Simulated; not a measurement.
# B13C2: a trial structure relaxed, part 3 of 3

Aim: relax B13C2 from this start, structure listed in a database for this formula (R-3m, No. 166), and see where it ends.

DFT PBE, scalar-relativistic, plane waves, PAW. The steps go on from the part before.

**4. Changed: ecutwfc 22.0 Ry**

Contents of input.yaml:

```yaml
crystal:
  lattice:
    - [2.8283865509, 1.6329697365, 4.0395197579]
    - [-2.8283865509, 1.6329697365, 4.0395197579]
    - [0.0, -3.2659394731, 4.0395197578]
  atoms:
    - { symbol: B, position: [0.5, 0.5, 0.5] }
    - { symbol: B, position: [0.8035575405, 0.3183252278, 0.8035575405] }
    - { symbol: B, position: [0.8035575405, 0.8035575405, 0.3183252278] }
    - { symbol: B, position: [0.3183252278, 0.8035575405, 0.8035575405] }
    - { symbol: B, position: [0.6816747722, 0.1964424595, 0.1964424595] }
    - { symbol: B, position: [0.1964424595, 0.6816747722, 0.1964424595] }
    - { symbol: B, position: [0.1964424595, 0.1964424595, 0.6816747722] }
    - { symbol: B, position: [0.0077878874, 0.323836666, 0.0077878874] }
    - { symbol: B, position: [0.0077878874, 0.0077878874, 0.323836666] }
    - { symbol: B, position: [0.323836666, 0.0077878874, 0.0077878874] }
    - { symbol: B, position: [0.676163334, 0.9922121126, 0.9922121126] }
    - { symbol: B, position: [0.9922121126, 0.676163334, 0.9922121126] }
    - { symbol: B, position: [0.9922121126, 0.9922121126, 0.676163334] }
    - { symbol: C, position: [0.6191277365, 0.6191277365, 0.6191277365] }
    - { symbol: C, position: [0.3808722635, 0.3808722635, 0.3808722635] }
basis:
  ecutwfc: "22.0 Ry"
kpoints:
  mp_grid: { grid: [9, 9, 9] }
hamiltonian:
  xc: pbe
scf:
  occupations: { method: gaussian, width: 0.1 }
output:
  forces: true
  eigenvalues: true
  stress: true
```

Command:

```
$ dft run input.yaml --threads 1 --pin off --max-ram 2560MiB --backend cpu --events-out ev --progress --plain --runs-dir out
```

The log of the run, cut to the lines that bear on the results:

```text
Warning: basis.ecutwfc = 299.325248705868 eV is below the records' recommended 420 eV, and the density's cutoff is lower with it unless basis.ecutrho_ratio is high enough to keep the records' density cutoff: compare with a run at a higher cutoff
Warning: RAYON_NUM_THREADS=1 ignored (pool sized by the plan → 1); use --threads N
[...]
Pseudopotentials: kind: paw
Pseudopotential: B, paw, valence charge 3, recommended cutoff 420 eV (normal), B.paw
Pseudopotential: C, paw, valence charge 4, recommended cutoff 420 eV (normal), C.paw
Functional definition: PBE
[...]
  atom   2  B      0.00218714    -0.00126275     0.00401563
  atom   3  B      0.00000000     0.00252549     0.00401563
  atom   4  B     -0.00218714    -0.00126275     0.00401563
  atom   5  B      0.00218714     0.00126275    -0.00401563
  atom   6  B     -0.00218714     0.00126275    -0.00401563
  atom   7  B      0.00000000    -0.00252549    -0.00401563
  atom   8  B      0.01165108    -0.00672676    -0.00376994
[...]
--- Stress (GPa, compression-positive) ---
       -0.174730      -0.000000       0.000000
       -0.000000      -0.174730      -0.000000
        0.000000      -0.000000       0.315794
  P = ⅓ Tr σ = -0.0112 GPa (-0.112 kbar)
--- Band table (eV; the first three rows and the last of 85) ---
[...]
```

Run time: 26 s. Hardware: 1 thread of an x86-64 CPU, shared host; peak memory 0.46 GiB.

```csv
run,ending,energy change,pressure (GPa),gap (eV),force (eV/Å),cycles,time
step 3,converged,0,0.0,0.00,0.00,-,4.5 min
variant,converged,+65.2 meV/atom,0.0,0.00,0.14,7,26 s
```

Changing the cutoff moves the energy by +65.2 meV/atom, and the largest force goes from 0.00 to 0.14 eV/Å. The lower cutoff gives the higher energy: the smaller basis describes the state less well. The log warns that the cutoff is under what these potentials recommend, so the shift is basis error. These settings are too coarse to quote as the system's properties.

**5. Results**

The summary covers parts 1 to 3. Changes of volume or cell count from the first structure of part 1.

Formation energies count from the elements, computed with the same settings in runs not shown here.

| quantity | value |
| --- | --- |
| cell (conventional) | a = 5.657 Å, b = 5.657 Å, c = 12.119 Å, α = 90.00°, β = 90.00°, γ = 120.00° |
| space group | R-3m (No. 166) |
| volume | 7.46 Å³/atom |
| gap on the mesh | none (metal) |
| formation energy from the elements | -0.071 eV/atom |

What this shows: The space group stayed R-3m, and from the first guess the volume went from 7.42 to 7.46 Å³/atom. With -0.07 eV/atom it lies under the elements, which doesn't yet make it stable against other compounds of them.
